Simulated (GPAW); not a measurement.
KLuO3, 5 atoms in the cell. It takes space group Pm-3m (No. 221, cubic). Conventional cell: a = 4.376 Å, b = 4.376 Å, c = 4.376 Å, α = 90.00°, β = 90.00°, γ = 90.00°. Around Lu (site symmetry m-3m) lie 6 O at 2.19 Å. K (site symmetry m-3m) is surrounded by 12 O at 3.09 Å. O (site symmetry 4/mmm) is surrounded by 2 Lu at 2.19 Å. The cell comes from a database or a generator and needn't be the stable form of this composition.

* Program: GPAW 26.7.0
* Task: band structure
* Functional: PBE
* Potentials or basis: GPAW PAW data sets (gpaw-data 1.2.1)
* Cutoff: 800 eV
* Basis: pw
* k mesh: 5 × 5 × 5
* Occupations: fermi-dirac, width 0.05 eV
* Spin: no spin polarisation
* Maxiter: 150
* Band path: GXMGRX,MR
* Band points: 100

Potentials or basis: GPAW PAW data sets (gpaw-data 1.2.1), pw.

Command:

```sh
$ OMP_NUM_THREADS=1 python run.py
```

Hardware: 1 thread of Arm Neoverse V1, on a shared host.

**Question.** Estimate the wall time of this run.

**Answer.** Run time: 5.6 min on 1 thread of Arm Neoverse V1 (shared host), peak memory 0.92 GiB. Counts: scf iterations 19, plane waves 4337, bands 46, k points 10.
